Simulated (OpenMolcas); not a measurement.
# B⁺: CASSCF and CASPT2 terms and fine-structure levels

Wanted: the level scheme of B⁺ from active-space wave functions, then second-order correlation under several settings.

The numbers are computed with OpenMolcas 26.06 (state-averaged CASSCF and CASPT2, spin-orbit coupling by RASSI with atomic mean-field integrals), except any that are marked as measured or tabulated.

## (1) What is computed

* Species: B⁺ (boron, Z = 5, 4 electrons)
* Basis: ANO-L-VDZP [3s2p1d], 14 functions
* Scalar Hamiltonian: non-relativistic, point nucleus
* Inactive shells: 1s
* Active space: 2 electrons in 8 orbitals (2s 2p 3s 3p)
* Some configurations of this space: 2p², 2s 2p, 2s²
* Orbitals: optimised for the ground-state spin in each parity, averaged over the low roots

The outer shells:

2p2
```
2p [↑ ][↑ ][  ]
```

2s 2p
```
2s [↑ ]
2p [↑ ][  ][  ]
```

2s2
```
2s [↑↓]
```

The work runs as a chain of OpenMolcas steps in one folder; each step below is one input file. Labels, J, g values, rates, χT and fits are worked out afterwards by a script from the matrices that RASSI stores.

## (2) One- and two-electron integrals

File a.inp:

```
&GATEWAY
Coord
1

B 0.0 0.0 0.0
Basis=ANO-L-VDZP
Group=XYZ
NoMove
AngMom=0.0 0.0 0.0
AMFI
&SEWARD
```

Run with:

```
$ OMP_NUM_THREADS=1 MOLCAS_MEM=2252 MOLCAS_PROJECT=a pymolcas a.inp > a.log
```

What it wrote:

```text
Basis set label: B.ANO-L...3S2P1D.

      Electronic valence basis set:
      ------------------
      Associated Effective Charge   5.000000 au
      Associated Actual Charge      5.000000 au
      Nuclear Model: Point charge

      Shell  nPrim  nBasis  Cartesian Spherical Contaminant
         s      14       3        X
         p       9       2        X
         d       4       1                 X
                  Atomic mean-field integrals
```

## (3) Start orbitals from a smaller active space

File a.inp:

```
&RASSCF
FileOrb=start.orb
Symmetry=1
Spin=3
nActEl=2 0 0
Inactive=1 0
Ras2=1 3
CIRoot=3 3 1
SDav=3
CIMx=300
Iter=120 100
PrWF=0.3
OrbListing=Nothing
MaxOrb=0
Atom
>>> COPY $Project.JobIph JOBPRE
```

Its output is not shown; its orbitals start the next step.

## (4) Reference wave functions, singlets of even parity, 7 roots

File a.inp:

```
&RASSCF
FileOrb=start.orb
Symmetry=1
Spin=1
nActEl=2 0 0
Inactive=1 0
Ras2=2 6
CIRoot=7 7 1
SDav=24
CIMx=300
Iter=120 100
PrWF=0.3
OrbListing=Nothing
MaxOrb=0
Atom
>>> COPY $Project.JobIph JOB001
```

What it wrote, shortened:

```text
[...]
      Number of active orbitals                  8
[...]
      Spin quantum number                      0.0
[...]
      Active orbitals                            2   6
[...]
      Number of CSFs                            24
      Number of root(s) required                 7
[...]
      Convergence after  4 iterations
[...]
      Natural orbitals and occupation numbers for root  1
      sym 1:   1.836410   0.001061
      sym 2:   0.054176   0.054176   0.054176   0.000000   0.000000   0.000000
      Natural orbitals and occupation numbers for root  2
      sym 1:   0.000000   0.000000
      sym 2:   1.316762   0.214592   0.468214   0.000284   0.000101   0.000046
      Natural orbitals and occupation numbers for root  3
      sym 1:   0.000000   0.000000
      sym 2:   0.193730   1.309785   0.496053   0.000107   0.000042   0.000283
::    RASSCF root number  1 Total energy:    -24.29240619
::    RASSCF root number  2 Total energy:    -23.77351747
[...]
::    RASSCF root number  4 Total energy:    -23.77351747
::    RASSCF root number  5 Total energy:    -23.77351747
::    RASSCF root number  6 Total energy:    -23.77351747
::    RASSCF root number  7 Total energy:    -23.66173015
```

## (5) CASSCF: triplets of even parity, 15 roots

File a.inp:

```
&RASSCF
FileOrb=start.orb
Symmetry=1
Spin=3
nActEl=2 0 0
Inactive=1 0
Ras2=2 6
CIRoot=15 15 1
SDav=16
CIMx=300
Iter=120 100
PrWF=0.3
OrbListing=Nothing
MaxOrb=0
Atom
CIOnly
>>> COPY $Project.JobIph JOB002
```

What it wrote, shortened:

```text
[...]
      Number of active orbitals                  8
[...]
      Spin quantum number                      1.0
[...]
      Active orbitals                            2   6
[...]
      Number of CSFs                            16
      Number of root(s) required                15
[...]
      Natural orbitals and occupation numbers for root  1
      sym 1:   0.000000   0.000000
      sym 2:   0.999918   0.999918  -0.000000   0.000082   0.000000   0.000082
      Natural orbitals and occupation numbers for root  2
      sym 1:   0.000000   0.000000
      sym 2:   0.000000   0.999918   0.999918   0.000000   0.000082   0.000082
      Natural orbitals and occupation numbers for root  3
      sym 1:   0.000000   0.000000
      sym 2:   0.999918  -0.000000   0.999918   0.000082   0.000082   0.000000
::    RASSCF root number  1 Total energy:    -23.82654029
::    RASSCF root number  2 Total energy:    -23.82654029
[...]
::    RASSCF root number 12 Total energy:    -23.37022465
::    RASSCF root number 13 Total energy:    -23.36566493
::    RASSCF root number 14 Total energy:    -22.72433670
::    RASSCF root number 15 Total energy:    -22.72433670
```

CIOnly: the orbitals of an earlier block are kept, and only the CI is solved.

## (6) Reference wave functions, singlets of odd parity, 3 roots

File a.inp:

```
&RASSCF
FileOrb=start.orb
Symmetry=2
Spin=1
nActEl=2 0 0
Inactive=1 0
Ras2=2 6
CIRoot=3 3 1
SDav=12
CIMx=300
Iter=120 100
PrWF=0.3
OrbListing=Nothing
MaxOrb=0
Atom
>>> COPY $Project.JobIph JOB003
```

What it wrote, shortened:

```text
[...]
      Number of active orbitals                  8
[...]
      Spin quantum number                      0.0
[...]
      Active orbitals                            2   6
[...]
      Number of CSFs                            12
      Number of root(s) required                 3
[...]
      Convergence after  4 iterations
[...]
      Natural orbitals and occupation numbers for root  1
      sym 1:   0.998656   0.001344
      sym 2:   0.000000  -0.000000   0.998656   0.001344   0.000000  -0.000000
      Natural orbitals and occupation numbers for root  2
      sym 1:   0.998656   0.001344
      sym 2:   0.998656   0.000000   0.000000  -0.000000  -0.000000   0.001344
      Natural orbitals and occupation numbers for root  3
      sym 1:   0.998656   0.001344
      sym 2:   0.000000   0.998656   0.000000   0.000000   0.001344  -0.000000
::    RASSCF root number  1 Total energy:    -23.91155282
::    RASSCF root number  2 Total energy:    -23.91155282
::    RASSCF root number  3 Total energy:    -23.91155282
```

## (7) CASSCF: triplets of odd parity, 12 roots

File a.inp:

```
&RASSCF
FileOrb=start.orb
Symmetry=2
Spin=3
nActEl=2 0 0
Inactive=1 0
Ras2=2 6
CIRoot=12 12 1
SDav=12
CIMx=300
Iter=120 100
PrWF=0.3
OrbListing=Nothing
MaxOrb=0
Atom
CIOnly
>>> COPY $Project.JobIph JOB004
```

What it wrote, shortened:

```text
[...]
      Number of active orbitals                  8
[...]
      Spin quantum number                      1.0
[...]
      Active orbitals                            2   6
[...]
      Number of CSFs                            12
      Number of root(s) required                12
[...]
      Natural orbitals and occupation numbers for root  1
      sym 1:   0.999888   0.000112
      sym 2:   0.000000   0.999888   0.000000   0.000000   0.000112  -0.000000
      Natural orbitals and occupation numbers for root  2
      sym 1:   0.999888   0.000112
      sym 2:   0.999888   0.000000   0.000000   0.000000   0.000000   0.000112
      Natural orbitals and occupation numbers for root  3
      sym 1:   0.999888   0.000112
      sym 2:   0.000000  -0.000000   0.999888   0.000112   0.000000  -0.000000
::    RASSCF root number  1 Total energy:    -24.11460756
::    RASSCF root number  2 Total energy:    -24.11460756
[...]
::    RASSCF root number  9 Total energy:    -23.39140189
::    RASSCF root number 10 Total energy:    -22.83634468
::    RASSCF root number 11 Total energy:    -22.83634468
::    RASSCF root number 12 Total energy:    -22.83634468
```

CIOnly: the orbitals of an earlier block are kept, and only the CI is solved.

## (8) RASSI: spin-orbit coupling between the states

File a.inp:

```
&RASSI
NrOfJobIphs=4 7 3 3 3
1 2 3 4 5 6 7
1 2 3
1 2 3
1 2 3
IphNames
JOB001
JOB002
JOB003
JOB004
EJob
SpinOrbit
DIPRint=1.0
SOCoupling=1000.0
Subsets=2
MEES
Property=10
'ANGMOM' 1 'ANGMOM' 2 'ANGMOM' 3 'MLTPL  1' 1 'MLTPL  1' 2 'MLTPL  1' 3
'AMFI' 1 'AMFI' 2 'AMFI' 3 'MLTPL  2' 6
SOProperty=3
'ANGMOM' 1 'ANGMOM' 2 'ANGMOM' 3
```

What it wrote:

```text
SPIN-FREE ENERGIES:
  (Shifted by EMIN (a.u.) =        -24.2924061884)

 SF State       Relative EMIN(au)   Rel lowest level(eV)    D:o, cm**(-1)      L_eff

     1             0.0000000000        0.0000000000              0.0000         0.0
    14             0.1777986255        4.8381470732          39022.2878         1.0
    15             0.1777986255        4.8381470732          39022.2878         1.0
    16             0.1777986255        4.8381470732          39022.2878         1.0
    11             0.3808533647       10.3635480112          83587.6518         1.0
    12             0.3808533647       10.3635480112          83587.6518         1.0
    13             0.3808533647       10.3635480112          83587.6518         1.0
     8             0.4658658970       12.6768568620         102245.7460         1.0
     9             0.4658658970       12.6768568620         102245.7460         1.0
    10             0.4658658970       12.6768568620         102245.7460         1.0
     5             0.5188887138       14.1196812093         113882.9092         2.0
     6             0.5188887138       14.1196812093         113882.9092         2.0
     2             0.5188887138       14.1196812093         113882.9092         2.0
     3             0.5188887138       14.1196812093         113882.9092         2.0
     4             0.5188887138       14.1196812093         113882.9092         2.0
     7             0.6306760401       17.1615693240         138417.3914         0.0
     Dipole printing threshold changed to   1.00000000E+00

++ Dipole transition strengths (spin-free states):
   -----------------------------------------------
     for osc. strength at least  1.00000000E+00

  ( Max oscillator strength is only   0.36771429714006720      )
--
Eigenvalues of complex Hamiltonian:
   -----------------------------------
  (Shifted by EMIN (a.u.) =        -24.2924061884)

 SO State       Relative EMIN(au)   Rel lowest level(eV)    D:o, cm**(-1)     J-value

     1            -0.0000000011        0.0000000000              0.0000         0.0
     2             0.1777440541        4.8366621385          39010.3110         0.0
     3             0.1777713331        4.8374044370          39016.2980         1.0
     4             0.1777713331        4.8374044370          39016.2980         0.6
     5             0.1777713331        4.8374044370          39016.2980         0.6
     6             0.1778259112        4.8388895842          39028.2765         1.8
     7             0.1778259112        4.8388895842          39028.2765         1.9
     8             0.1778259112        4.8388895842          39028.2765         1.8
     9             0.1778259112        4.8388895842          39028.2765         1.1
    10             0.1778259112        4.8388895842          39028.2765         1.1
    11             0.3808533715       10.3635482237          83587.6535         0.6
    12             0.3808533715       10.3635482237          83587.6535         0.7
    13             0.3808533715       10.3635482237          83587.6535         0.9
    14             0.4658117227       12.6753827321         102233.8563         0.0
    15             0.4658388226       12.6761201582         102239.8041         1.0
    16             0.4658388226       12.6761201582         102239.8041         0.7
    17             0.4658388226       12.6761201582         102239.8041         0.6
    18             0.4658929442       12.6775928818         102251.6824         1.3
    19             0.4658929442       12.6775928818         102251.6824         1.1
    20             0.4658929442       12.6775928818         102251.6824         1.7
    21             0.4658929442       12.6775928818         102251.6824         1.8
    22             0.4658929442       12.6775928818         102251.6824         1.8
    23             0.5188887411       14.1196819806         113882.9154         1.7
    24             0.5188887411       14.1196819806         113882.9154         1.5
    25             0.5188887411       14.1196819806         113882.9154         1.6
    26             0.5188887411       14.1196819806         113882.9154         1.6
    27             0.5188887411       14.1196819806         113882.9154         1.4
    28             0.6306760667       17.1615700754         138417.3975         0.0
Weights of the five most important spin-orbit-free states for each spin-orbit state.

 SO State  Total energy (au)           Spin-free states, spin, and weights
 -------------------------------------------------------------------------------------------------------
    1        -0.000000       1 0.0  1.0000    8 1.0  0.0000   10 1.0  0.0000    9 1.0  0.0000    7 0.0  0.0000
    2         0.177744      16 1.0  0.3333   15 1.0  0.3333   14 1.0  0.3333   13 0.0  0.0000   11 0.0  0.0000
    3         0.177771      14 1.0  0.4734   15 1.0  0.4638   16 1.0  0.0627   11 0.0  0.0000   13 0.0  0.0000
    4         0.177771      16 1.0  0.4640   15 1.0  0.4143   14 1.0  0.1217   13 0.0  0.0000   12 0.0  0.0000
    5         0.177771      16 1.0  0.4732   14 1.0  0.4049   15 1.0  0.1218   12 0.0  0.0000   13 0.0  0.0000
    6         0.177826      16 1.0  0.4561   15 1.0  0.4412   14 1.0  0.1027   12 0.0  0.0000   13 0.0  0.0000
    7         0.177826      16 1.0  0.6064   15 1.0  0.2014   14 1.0  0.1922   12 0.0  0.0000   13 0.0  0.0000
    8         0.177826      16 1.0  0.4434   14 1.0  0.4396   15 1.0  0.1170   12 0.0  0.0000   13 0.0  0.0000
    9         0.177826      14 1.0  0.4716   15 1.0  0.4484   16 1.0  0.0800   12 0.0  0.0000   13 0.0  0.0000
   10         0.177826      14 1.0  0.4606   15 1.0  0.4587   16 1.0  0.0807   11 0.0  0.0000   12 0.0  0.0000
   11         0.380853      13 0.0  1.0000   15 1.0  0.0000   16 1.0  0.0000   14 1.0  0.0000   11 0.0  0.0000
   12         0.380853      12 0.0  1.0000   16 1.0  0.0000   14 1.0  0.0000   15 1.0  0.0000   11 0.0  0.0000
```

Time for these steps: 9 s (1 thread, shared host).

Spin-free terms, from the roots grouped by L:

| configuration | term | E (eV) |
| --- | --- | --- |
| 2s² | ¹S | 0.0000 |
| 2s 2p | ³P° | 4.8381 |
| 2s 2p | ¹P° | 10.3635 |
| 2p² | ³P | 12.6769 |

Fine-structure levels, from the RASSI matrices grouped by J:

| Configuration | Term | J | E (eV) | g | Leading % |
| --- | --- | --- | --- | --- | --- |
| 2s² | ¹S | 0 | 0.0000 |  | 100 |
| 2s 2p | ³P° | 0 | 4.8367 |  | 100 |
| 2s 2p | ³P° | 1 | 4.8374 | 1.501 | 100 |
| 2s 2p | ³P° | 2 | 4.8389 | 1.501 | 100 |
| 2s 2p | ¹P° | 1 | 10.3635 | 1.000 | 100 |
| 2p² | ³P | 0 | 12.6754 |  | 100 |
| 2p² | ³P | 1 | 12.6761 | 1.501 | 100 |
| 2p² | ³P | 2 | 12.6776 | 1.501 | 100 |

The table of levels holds 8 of 10 computed; the rest, higher up, is left out.

Orbitals of the lowest block:

| shell | space | energy (hartree) | mean occupation | ⟨r²⟩ (bohr²) |
| --- | --- | --- | --- | --- |
| 1s | inactive | -8.2514 | 2.000 | 0.144 |
| 2s | RAS2 |  | 0.306 | 4.13 |
| 2p | RAS2 |  | 1.667 | 4.73 |
| 3s | RAS2 |  | 0.026 | 15.5 |
| 3p | RAS2 |  | 0.001 | 51.8 |

The strongest lines between these levels (CASSCF energies, vacuum wavelengths; moments from the reference wave functions; branching within the model space):

| upper | lower | type | λ (nm) | A (s-1) | branching % |
| --- | --- | --- | --- | --- | --- |
| 2p² ³P₂ | 2s² ¹S₀ | E2 | 97.8 | 4.34e-04 | 0.0 |
| 2p² ³P₁ | 2s² ¹S₀ | M1 | 97.81 | 4.43e-05 | 0.0 |
| 2s 2p ¹P°₁ | 2s² ¹S₀ | E1 | 119.6 | 1.71e+09 | 100.0 |
| 2p² ³P₂ | 2s 2p ³P°₁ | E1 | 158.1 | 2.76e+08 | 25.0 |
| 2p² ³P₁ | 2s 2p ³P°₀ | E1 | 158.2 | 3.68e+08 | 33.3 |
| 2p² ³P₁ | 2s 2p ³P°₁ | E1 | 158.2 | 2.76e+08 | 25.0 |
| 2p² ³P₂ | 2s 2p ³P°₂ | E1 | 158.2 | 8.28e+08 | 75.0 |
| 2p² ³P₀ | 2s 2p ³P°₁ | E1 | 158.2 | 1.10e+09 | 100.0 |
| 2p² ³P₁ | 2s 2p ³P°₂ | E1 | 158.2 | 4.60e+08 | 41.6 |
| 2s 2p ¹P°₁ | 2s 2p ³P°₀ | M1 | 224.3 | 5.31e-05 | 0.0 |
| 2s 2p ¹P°₁ | 2s 2p ³P°₁ | M1 | 224.4 | 3.98e-05 | 0.0 |
| 2s 2p ¹P°₁ | 2s 2p ³P°₁ | E2 | 224.4 | 1.51e-05 | 0.0 |
| 2s 2p ¹P°₁ | 2s 2p ³P°₂ | M1 | 224.4 | 6.63e-05 | 0.0 |
| 2s 2p ³P°₁ | 2s² ¹S₀ | E1 | 256.3 | 3.84e+00 | 100.0 |

(Part 1 of 3 ends here.)

Time and hardware: 4 timed runs behind this took 1.1 to 9 s of wall time each, on one thread (processor not recorded).
